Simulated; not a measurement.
**interstitial Si in SiO2: molecular dynamics**

Purpose: to see whether the interstitial stays in its void or moves on. The start is relaxed first. Runs: 110 steps of 1.5 fs at constant energy, with velocities drawn for 3000 K; 160 steps of 1 fs at constant energy, with velocities drawn for 2100 K. The host cell (P4_2/mnm) has 24 atoms; the extra atom is the last.

Method: DFT PBE, plane waves, PAW, scalar-relativistic, no spin polarisation.

### 1 The system as given

The cell holds 25 atoms (O16Si9): a = 5.903 Å, b = 5.903 Å, c = 5.333 Å, α = 90.00°, β = 90.00°, γ = 90.00°.

Coordinates:

```xyz
25
Lattice="-4.1738 -4.1738 0.0000 4.1738 -4.1738 0.0000 0.0000 0.0000 5.3326" Properties=species:S:1:pos:R:3 pbc="T T T"
Si    0.0000   -4.1738    0.0000
Si    2.0869   -2.0869    1.3332
O     1.2801   -2.8937    0.0000
O     0.8068   -0.8068    1.3332
O    -1.2801   -5.4539    0.0000
O     3.3670   -3.3670    1.3332
Si    0.0000   -4.1738    2.6663
Si    2.0869   -2.0869    3.9995
O     1.2801   -2.8937    2.6663
O     0.8068   -0.8068    3.9995
O    -1.2801   -5.4539    2.6663
O     3.3670   -3.3670    3.9995
Si    0.0000    0.0000    0.0000
Si   -2.0869   -2.0869    1.3332
O    -2.8937   -2.8937    0.0000
O     0.8068   -4.9806    1.3332
O    -1.2801   -1.2801    0.0000
O    -0.8068   -3.3670    1.3332
Si    0.0000    0.0000    2.6663
Si   -2.0869   -2.0869    3.9995
O    -2.8937   -2.8937    2.6663
O     0.8068   -4.9806    3.9995
O    -1.2801   -1.2801    2.6663
O    -0.8068   -3.3670    3.9995
Si    0.3323   -5.8060    2.7028
```

### 2 Preparing the start

File input.yaml:

```yaml
accuracy: low
crystal:
  lattice:
    - [-4.1738, -4.1738, 0.0]
    - [4.1738, -4.1738, 0.0]
    - [0.0, 0.0, 5.3326]
  atoms:
    - { symbol: Si, position: [0.5, 0.5, 0.0] }
    - { symbol: Si, position: [0.0, 0.5, 0.25] }
    - { symbol: O, position: [0.1933, 0.5, 0.0] }
    - { symbol: O, position: [0.0, 0.1933, 0.25] }
    - { symbol: O, position: [0.8067, 0.5, 0.0] }
    - { symbol: O, position: [0.0, 0.8067, 0.25] }
    - { symbol: Si, position: [0.5, 0.5, 0.5] }
    - { symbol: Si, position: [0.0, 0.5, 0.75] }
    - { symbol: O, position: [0.1933, 0.5, 0.5] }
    - { symbol: O, position: [0.0, 0.1933, 0.75] }
    - { symbol: O, position: [0.8067, 0.5, 0.5] }
    - { symbol: O, position: [0.0, 0.8067, 0.75] }
    - { symbol: Si, position: [0.0, 0.0, 0.0] }
    - { symbol: Si, position: [0.5, 0.0, 0.25] }
    - { symbol: O, position: [0.6933, 0.0, 0.0] }
    - { symbol: O, position: [0.5, 0.6933, 0.25] }
    - { symbol: O, position: [0.3067, 0.0, 0.0] }
    - { symbol: O, position: [0.5, 0.3067, 0.25] }
    - { symbol: Si, position: [0.0, 0.0, 0.5] }
    - { symbol: Si, position: [0.5, 0.0, 0.75] }
    - { symbol: O, position: [0.6933, 0.0, 0.5] }
    - { symbol: O, position: [0.5, 0.6933, 0.75] }
    - { symbol: O, position: [0.3067, 0.0, 0.5] }
    - { symbol: O, position: [0.5, 0.3067, 0.75] }
    - { symbol: Si, position: [0.6557299, 0.735335, 0.5068368] }
basis:
  ecutwfc: 420.0
kpoints:
  mp_grid: { grid: [2, 2, 2] }
hamiltonian:
  xc: pbe
  pseudopotentials: { kind: paw, paw: { folder: soft_1 } }
scf:
  occupations: { method: fermi_dirac, width: 0.05 }
  lower_state_search: "off"
relax:
  f_tol: 0.08
  max_steps: 25
  adjacent_minimum: "off"
```

On the command line:

```sh
$ dft run input.yaml --threads 1 --pin off --max-ram 3072MiB --backend cpu --events-out ev --progress --plain --runs-dir out
```

What it wrote (excerpt; [...] marks lines left out):

```text
Warning: RAYON_NUM_THREADS=1 ignored (pool sized by the plan → 1); use --threads N
[...]
Pseudopotentials: kind: paw
Pseudopotential: Si, paw, valence charge 4, recommended cutoff 420 eV (normal), <dir>
Pseudopotential: O, paw, valence charge 6, recommended cutoff 420 eV (normal), <dir>
Functional definition: PBE
[...]
Crystal: 25 atoms, lattice volume = 185.794 Å³
Basis set: ecut = 420 eV, 3653 PW (Γ), exchange–correlation on 80×80×72 points (8 copies of the dense FFT grid, shifted against one another)
Bands: 91, of which v1, the nominal top of the filled ones, is band 66 counted from 1 (65 counted from 0)
Symmetry: 1 space group operations
Space group: P1 (ITA 1), of the structure as read, at distance tolerance 5.7e-5 Å
k-points: 8
[...]
SCF iter   1: F=—  HF=-14806.078297 eV  |F-HF|=—  |Δ(HF+E_count)|=         —  Δρ=1.57e-1  dr2=4.37e1  ethr=3.10e-3  ⟨swp⟩=7.8  Hψ=3811  notcnv=0  defer=76
[...]
relax step   1: F+E_penalty+E_count = -14793.53481527 eV  Δ(F+E_penalty+E_count) = +0.000e0 eV  max|allowed force component| = 3.027e1 eV/Å  Δτ_max = 0.0000 Å  (11 SCF iters, dr2 threshold 1.00e-4 eV, accepted)
[...]
relax step   4: F+E_penalty+E_count = -14807.59412158 eV  Δ(F+E_penalty+E_count) = -1.873e0 eV  max|allowed force component| = 2.645e0 eV/Å  Δτ_max = 0.1956 Å  (6 SCF iters, dr2 threshold 1.00e-4 eV, accepted)
[...]
relax step   5: F+E_penalty+E_count = -14808.16720617 eV  Δ(F+E_penalty+E_count) = -5.731e-1 eV  max|allowed force component| = 2.047e0 eV/Å  Δτ_max = 0.2000 Å  (6 SCF iters, dr2 threshold 1.00e-4 eV, accepted)
[...]
```

### 3 More of the same log: start relaxed

The log, continued:

```text
relax step   6: F+E_penalty+E_count = -14808.59834738 eV  Δ(F+E_penalty+E_count) = -4.311e-1 eV  max|allowed force component| = 1.126e0 eV/Å  Δτ_max = 0.0860 Å  (6 SCF iters, dr2 threshold 1.00e-4 eV, accepted)
preconditioner: auto → Resta (q_TF=auto, 2.577 Å⁻¹)  ε∞=3.9  [insulator: Δε(μ)=2.878 eV  Ē_g=18.350 eV  σ=0.050 eV  W_gap=1.00  n_scr=48 (ndim 8)  ℏωp=31.3 eV  f_vac=0.000  D(μ)=0.00/eV (n_scr^D=0)  ε∞_Penn≈3.9]
relax step   7: F+E_penalty+E_count = -14808.60564751 eV  Δ(F+E_penalty+E_count) = -7.300e-3 eV  max|allowed force component| = 2.079e0 eV/Å  Δτ_max = 0.2000 Å  (6 SCF iters, dr2 threshold 1.00e-4 eV, accepted)
preconditioner: auto → Resta (q_TF=auto, 2.577 Å⁻¹)  ε∞=3.9  [insulator: Δε(μ)=2.790 eV  Ē_g=18.329 eV  σ=0.050 eV  W_gap=1.00  n_scr=48 (ndim 8)  ℏωp=31.3 eV  f_vac=0.000  D(μ)=0.00/eV (n_scr^D=0)  ε∞_Penn≈3.9]
relax step   8: F+E_penalty+E_count = -14808.83549630 eV  Δ(F+E_penalty+E_count) = -2.298e-1 eV  max|allowed force component| = 1.032e0 eV/Å  Δτ_max = 0.0449 Å  (5 SCF iters, dr2 threshold 1.00e-4 eV, accepted)
preconditioner: auto → Resta (q_TF=auto, 2.577 Å⁻¹)  ε∞=3.9  [insulator: Δε(μ)=2.674 eV  Ē_g=18.424 eV  σ=0.050 eV  W_gap=1.00  n_scr=48 (ndim 8)  ℏωp=31.3 eV  f_vac=0.000  D(μ)=0.00/eV (n_scr^D=0)  ε∞_Penn≈3.9]
relax step   9: F+E_penalty+E_count = -14808.99661080 eV  Δ(F+E_penalty+E_count) = -1.611e-1 eV  max|allowed force component| = 1.233e0 eV/Å  Δτ_max = 0.2000 Å  (6 SCF iters, dr2 threshold 1.00e-4 eV, accepted)
preconditioner: auto → Resta (q_TF=auto, 2.577 Å⁻¹)  ε∞=3.9  [insulator: Δε(μ)=2.471 eV  Ē_g=18.396 eV  σ=0.050 eV  W_gap=1.00  n_scr=48 (ndim 8)  ℏωp=31.3 eV  f_vac=0.000  D(μ)=0.00/eV (n_scr^D=0)  ε∞_Penn≈3.9]
relax step  10: F+E_penalty+E_count = -14809.12685064 eV  Δ(F+E_penalty+E_count) = -1.302e-1 eV  max|allowed force component| = 3.182e-1 eV/Å  Δτ_max = 0.0632 Å  (5 SCF iters, dr2 threshold 1.00e-4 eV, accepted)
preconditioner: auto → Resta (q_TF=auto, 2.577 Å⁻¹)  ε∞=3.9  [insulator: Δε(μ)=2.540 eV  Ē_g=18.399 eV  σ=0.050 eV  W_gap=1.00  n_scr=48 (ndim 8)  ℏωp=31.3 eV  f_vac=0.000  D(μ)=0.00/eV (n_scr^D=0)  ε∞_Penn≈3.9]
relax step  11: F+E_penalty+E_count = -14809.14391156 eV  Δ(F+E_penalty+E_count) = -1.706e-2 eV  max|allowed force component| = 1.657e-1 eV/Å  Δτ_max = 0.0131 Å  (5 SCF iters, dr2 threshold 6.74e-6 eV, accepted)
preconditioner: auto → Resta (q_TF=auto, 2.577 Å⁻¹)  ε∞=3.9  [insulator: Δε(μ)=2.660 eV  Ē_g=18.403 eV  σ=0.050 eV  W_gap=1.00  n_scr=48 (ndim 8)  ℏωp=31.3 eV  f_vac=0.000  D(μ)=0.00/eV (n_scr^D=0)  ε∞_Penn≈3.9]
relax step  12: F+E_penalty+E_count = -14809.12924243 eV  Δ(F+E_penalty+E_count) = +1.467e-2 eV  max|allowed force component| = 3.940e-1 eV/Å  Δτ_max = 0.0736 Å  (8 SCF iters, rejected (line search))
preconditioner: auto → Resta (q_TF=auto, 2.577 Å⁻¹)  ε∞=3.9  [insulator: Δε(μ)=2.529 eV  Ē_g=18.409 eV  σ=0.050 eV  W_gap=1.00  n_scr=48 (ndim 8)  ℏωp=31.3 eV  f_vac=0.000  D(μ)=0.00/eV (n_scr^D=0)  ε∞_Penn≈3.9]
relax step  13: F+E_penalty+E_count = -14809.15552609 eV  Δ(F+E_penalty+E_count) = -1.161e-2 eV  max|allowed force component| = 1.487e-1 eV/Å  Δτ_max = 0.0309 Å  (7 SCF iters, accepted)
preconditioner: auto → Resta (q_TF=auto, 2.577 Å⁻¹)  ε∞=3.9  [insulator: Δε(μ)=2.451 eV  Ē_g=18.409 eV  σ=0.050 eV  W_gap=1.00  n_scr=48 (ndim 8)  ℏωp=31.3 eV  f_vac=0.000  D(μ)=0.00/eV (n_scr^D=0)  ε∞_Penn≈3.9]
relax step  14: F+E_penalty+E_count = -14809.15803209 eV  Δ(F+E_penalty+E_count) = -2.506e-3 eV  max|allowed force component| = 1.954e-1 eV/Å  Δτ_max = 0.0162 Å  (6 SCF iters, accepted)
preconditioner: auto → Resta (q_TF=auto, 2.577 Å⁻¹)  ε∞=3.9  [insulator: Δε(μ)=2.532 eV  Ē_g=18.410 eV  σ=0.050 eV  W_gap=1.00  n_scr=48 (ndim 8)  ℏωp=31.3 eV  f_vac=0.000  D(μ)=0.00/eV (n_scr^D=0)  ε∞_Penn≈3.9]
relax step  15: F+E_penalty+E_count = -14809.15818204 eV  Δ(F+E_penalty+E_count) = -1.500e-4 eV  max|allowed force component| = 7.810e-2 eV/Å  Δτ_max = 0.0112 Å  (4 SCF iters, dr2 threshold 3.07e-5 eV, accepted)
preconditioner: auto → Resta (q_TF=auto, 2.577 Å⁻¹)  ε∞=3.9  [insulator: Δε(μ)=2.541 eV  Ē_g=18.411 eV  σ=0.050 eV  W_gap=1.00  n_scr=48 (ndim 8)  ℏωp=31.3 eV  f_vac=0.000  D(μ)=0.00/eV (n_scr^D=0)  ε∞_Penn≈3.9]
relax step  16: F+E_penalty+E_count = -14809.15818322 eV  Δ(F+E_penalty+E_count) = -1.175e-6 eV  max|allowed force component| = 7.738e-2 eV/Å  Δτ_max = 0.0000 Å  (4 SCF iters, accepted)
Free energy (F): -14809.158183 eV
Harris-Foulkes:  -14809.158183 eV  (|F-HF|=2.61e-9)
Internal energy: -14809.158183 eV  (E = F + TS)
E sigma→0 (E₀):  -14809.158183 eV
Fermi energy:    15.800362 eV
--- Per-component energies (eV) ---
  E_band       = 411.504181
  E_kinetic    = 3254.061954
  E_local      = -4809.222438  (includes V_loc(G=0)·N_el)
  E_nonlocal   = 1039.940470
  E_hartree    = 1808.969350
  E_xc         = -1696.492373
  E_vxc        = -1951.864024  (∫ρ·V_xc dr)
  E_paw        = -7232.433028  (= ΣΔE_a)
  E_vpaw       = -739.363876  (= ΣTr[D̂ρ^β])
  E_aug_tail   = 0.013192  (compensation charges beyond the density's cutoff)
[...]
  E_ewald      = -7173.995311
  E_smearing   = -0.000000  (= −TS)
  E_closure    = 0.000000  (closes the sum)
  Σ components = -14809.158183   (vs F -14809.158183, Δ=0.00e0)
--- Forces (eV/Å), atoms counted from 1 ---
  atom   1  Si     0.04441343    -0.01547959     0.00543289
  atom   2  Si     0.04765166    -0.02455047     0.01325272
  atom   3  O      0.00969624     0.01060732    -0.00432975
  atom   4  O      0.00632042    -0.00646046    -0.01831225
  atom   5  O     -0.01112004     0.02317760    -0.00240290
  atom   6  O     -0.01949898    -0.02743974    -0.03653586
  atom   7  Si    -0.01203061     0.00275086    -0.00114043
  atom   8  Si     0.04991492    -0.02125967    -0.01287590
  atom   9  O      0.02203113    -0.00859695    -0.00003245
  atom  10  O      0.00465557    -0.00499486     0.01912316
  atom  11  O      0.00048184     0.04733948    -0.00241872
  atom  12  O     -0.02339968    -0.03069683     0.04170992
  atom  13  Si    -0.02408764     0.01326390    -0.00112010
  atom  14  Si    -0.04212914     0.01493354     0.05647957
  atom  15  O     -0.00182930    -0.00781867    -0.00404798
  atom  16  O     -0.02740537     0.06706572     0.00206985
  atom  17  O      0.00157332    -0.00930380     0.00075683
  atom  18  O     -0.01863990    -0.02341137     0.01241399
  atom  19  Si     0.00267865     0.04768887     0.00219374
  atom  20  Si    -0.03250287     0.00693260    -0.05777585
  atom  21  O      0.07738478    -0.01973146     0.00861084
  atom  22  O     -0.03159709     0.06707964    -0.00310989
  atom  23  O     -0.00160038    -0.00545207     0.00061066
  atom  24  O     -0.02406172    -0.02089208    -0.00939238
  atom  25  Si     0.00313125    -0.07467362    -0.00916371
  max |Σ_I F_I| component: 7.79e-5 eV/Å
--- Relaxed structure (16 steps of the walk, 15 accepted, 0 SCFs on fresh bases) ---
  F+E_penalty+E_count = -14809.15818322 eV   max|allowed force component| = 7.738e-2 eV/Å
  atoms:
    - { symbol: Si, position: [0.5100966710297329, 0.5283039551407726, 0.00026091296967504834] }
    - { symbol: Si, position: [0.02434557921498906, 0.4811345381812122, 0.24424134672715284] }
    - { symbol: O, position: [0.20283090537415768, 0.4995686874308479, 0.00032981925694377764] }
    - { symbol: O, position: [-0.0038641414692562465, 0.1812580485580606, 0.25002726111254897] }
    - { symbol: O, position: [0.8109204854446224, 0.49548975521787364, 0.0002864432365946131] }
    - { symbol: O, position: [0.022832586145822176, 0.7877968197829703, 0.23724828095665249] }
    - { symbol: Si, position: [0.482972900364146, 0.38914177547511497, 0.5002499614189507] }
    - { symbol: Si, position: [0.024433096078433247, 0.48114023420893337, 0.7563358733904553] }
    - { symbol: O, position: [0.2148746871036446, 0.4753605245919213, 0.5002552466966146] }
    - { symbol: O, position: [-0.003855294121626718, 0.18126795534946663, 0.7505107223519776] }
    - { symbol: O, position: [0.861153472066817, 0.48459432919242773, 0.5003261020566699] }
    - { symbol: O, position: [0.022831825490546187, 0.7877900681285992, 0.7632748214871218] }
    - { symbol: Si, position: [-0.005656168794678161, -0.008782892396800248, 0.0002651770542032373] }
    - { symbol: Si, position: [0.4821766749359433, 0.024542663674861798, 0.23594573967545807] }
    - { symbol: O, position: [0.6959919025319492, 0.02068910661526807, 0.00026405061055268246] }
    - { symbol: O, position: [0.5045680880276786, 0.7369832195349495, 0.22395910746950062] }
    - { symbol: O, position: [0.290880896316551, 0.011901207267581704, 0.0002652168924375276] }
    - { symbol: O, position: [0.47849126320830815, 0.314294814836762, 0.20630376794979682] }
    - { symbol: Si, position: [-0.02007114478716769, -0.030935035310542994, 0.5002546615635483] }
    - { symbol: Si, position: [0.48219445337419775, 0.024510349736088788, 0.7645725309802085] }
    - { symbol: O, position: [0.641354504132565, 0.11527190713554153, 0.5001983536574369] }
    - { symbol: O, position: [0.5044140808088193, 0.7369805677217236, 0.7766383016274215] }
    - { symbol: O, position: [0.29004422727385304, 0.007849000638192077, 0.5002582754928848] }
    - { symbol: O, position: [0.47844196003536843, 0.3142967527532806, 0.7941834762549832] }
    - { symbol: Si, position: [0.663326390214583, 0.6948866465348917, 0.5003813491102095] }
```

Wall time 1.9 min (1 thread of Arm Neoverse V2, shared host); peak memory 0.44 GiB.

Relaxation path:

```
step  energy from step 1 (eV/cell)  largest force component (eV/Å)
   1                        0.0000                         30.2695
   2                       -6.2111                         13.8281
   3                      -12.1863                          7.0037
   4                      -14.0593                          2.6452
   5                      -14.6324                          2.0470
   6                      -15.0635                          1.1257
   7                      -15.0708                          2.0791
   8                      -15.3007                          1.0320
   9                      -15.4618                          1.2334
  10                      -15.5920                          0.3182
  11                      -15.6091                          0.1657
 12x                      -15.5944                          0.3940
  13                      -15.6207                          0.1487
  14                      -15.6232                          0.1954
  15                      -15.6234                          0.0781
  16                      -15.6234                          0.0774
```

Step 1 is the start. Step 16 solves the same geometry again. 1 step was tried and not accepted (12; marked x where the table lists them).

The atom that moved most is O21, by 0.75 Å.

### 4 Run 1

110 steps of 1.5 fs at constant energy, with velocities drawn for 3000 K, from the relaxed start.

File input.yaml:

```yaml
accuracy: low
crystal:
  lattice:
    - [-4.1738, -4.1738, 0.0]
    - [4.1738, -4.1738, 0.0]
    - [0.0, 0.0, 5.3326]
  atoms:
    - { symbol: Si, position: [0.51009667, 0.52830396, 0.00026091] }
    - { symbol: Si, position: [0.02434558, 0.48113454, 0.24424135] }
    - { symbol: O, position: [0.20283091, 0.49956869, 0.00032982] }
    - { symbol: O, position: [-0.00386414, 0.18125805, 0.25002726] }
    - { symbol: O, position: [0.81092049, 0.49548976, 0.00028644] }
    - { symbol: O, position: [0.02283259, 0.78779682, 0.23724828] }
    - { symbol: Si, position: [0.4829729, 0.38914178, 0.50024996] }
    - { symbol: Si, position: [0.0244331, 0.48114023, 0.75633587] }
    - { symbol: O, position: [0.21487469, 0.47536052, 0.50025525] }
    - { symbol: O, position: [-0.00385529, 0.18126796, 0.75051072] }
    - { symbol: O, position: [0.86115347, 0.48459433, 0.5003261] }
    - { symbol: O, position: [0.02283183, 0.78779007, 0.76327482] }
    - { symbol: Si, position: [-0.00565617, -0.00878289, 0.00026518] }
    - { symbol: Si, position: [0.48217667, 0.02454266, 0.23594574] }
    - { symbol: O, position: [0.6959919, 0.02068911, 0.00026405] }
    - { symbol: O, position: [0.50456809, 0.73698322, 0.22395911] }
    - { symbol: O, position: [0.2908809, 0.01190121, 0.00026522] }
    - { symbol: O, position: [0.47849126, 0.31429481, 0.20630377] }
    - { symbol: Si, position: [-0.02007114, -0.03093504, 0.50025466] }
    - { symbol: Si, position: [0.48219445, 0.02451035, 0.76457253] }
    - { symbol: O, position: [0.6413545, 0.11527191, 0.50019835] }
    - { symbol: O, position: [0.50441408, 0.73698057, 0.7766383] }
    - { symbol: O, position: [0.29004423, 0.007849, 0.50025828] }
    - { symbol: O, position: [0.47844196, 0.31429675, 0.79418348] }
    - { symbol: Si, position: [0.66332639, 0.69488665, 0.50038135] }
basis:
  ecutwfc: 420.0
kpoints:
  mp_grid: { grid: [2, 2, 2] }
hamiltonian:
  xc: pbe
  pseudopotentials: { kind: paw, paw: { folder: soft_1 } }
scf:
  occupations: { method: fermi_dirac, width: 0.05 }
  lower_state_search: "off"
md:
  timestep: 1.5
  n_steps: 110
  ensemble: nve
  temperature: 3000.0
  initial_velocities: maxwell_boltzmann
  seed: 753691
```

On the command line:

```sh
$ dft run input.yaml --threads 1 --pin off --max-ram 3072MiB --backend cpu --events-out ev --progress --plain --runs-dir out
```

What it wrote (excerpt; [...] marks lines left out):

```text
Warning: md: disabling space-group detection — thermal motion breaks the input geometry's symmetry, so no spatial operation reduces the k-mesh or symmetrises the density; time reversal is kept, so that k and −k are solved as one point where they differ and the mesh holds both, and exact [...]
Warning: RAYON_NUM_THREADS=1 ignored (pool sized by the plan → 1); use --threads N
[...]
[... 4 set-up lines as earlier in the session ...]
[...]
md step     6: t =     9.00 fs  T =   996.2 K  F+E_penalty+E_count = -14802.87358453 eV  E_kin = 3.090298 eV  conserved = -14799.78328615 eV  (7 SCF iters)
[...]
md step     8: t =    12.00 fs  T =   732.7 K  F+E_penalty+E_count = -14802.06126292 eV  E_kin = 2.272943 eV  conserved = -14799.78832017 eV  (6 SCF iters)
md step     9: t =    13.50 fs  T =   778.7 K  F+E_penalty+E_count = -14802.21210394 eV  E_kin = 2.415735 eV  conserved = -14799.79636857 eV  (7 SCF iters)
md step    10: t =    15.00 fs  T =   894.7 K  F+E_penalty+E_count = -14802.58006134 eV  E_kin = 2.775420 eV  conserved = -14799.80464131 eV  (8 SCF iters)
```

### 5 The output, continued: dynamics from the start

Output, continued (excerpt; [...] marks lines left out):

```text
md step    11: t =    16.50 fs  T =  1038.3 K  F+E_penalty+E_count = -14803.03282581 eV  E_kin = 3.221135 eV  conserved = -14799.81169065 eV  (6 SCF iters)
[...]
md step    25: t =    37.50 fs  T =  1459.0 K  F+E_penalty+E_count = -14804.33404581 eV  E_kin = 4.526100 eV  conserved = -14799.80794536 eV  (4 SCF iters)
[...]
  atom   4  O     -0.03676659    -2.01949185     0.98962329
  atom   5  O     -3.40379863    -0.44716553     0.45431650
  atom   6  O      2.27933122     0.05064904     1.26995756
  atom   7  Si    -0.78833085    -2.11336038     0.07805599
  atom   8  Si    -1.78595585    -1.84112507    -1.74661556
[...]
--- MD trajectory: 110 steps, t = 0.0 → 165.0 fs ---
  final state: T = 1671.6 K   F+E_penalty+E_count = -14804.99820253 eV   E_kin = 5.185793 eV
  conserved energy: peak-to-peak 6.841e-2 eV (2.737e-3 eV/atom) over 165.0 fs
```

Run time: 11 min. Hardware: 1 thread of Arm Neoverse V2, shared host; peak memory 0.51 GiB.

(Continued in part 2 of 3.)
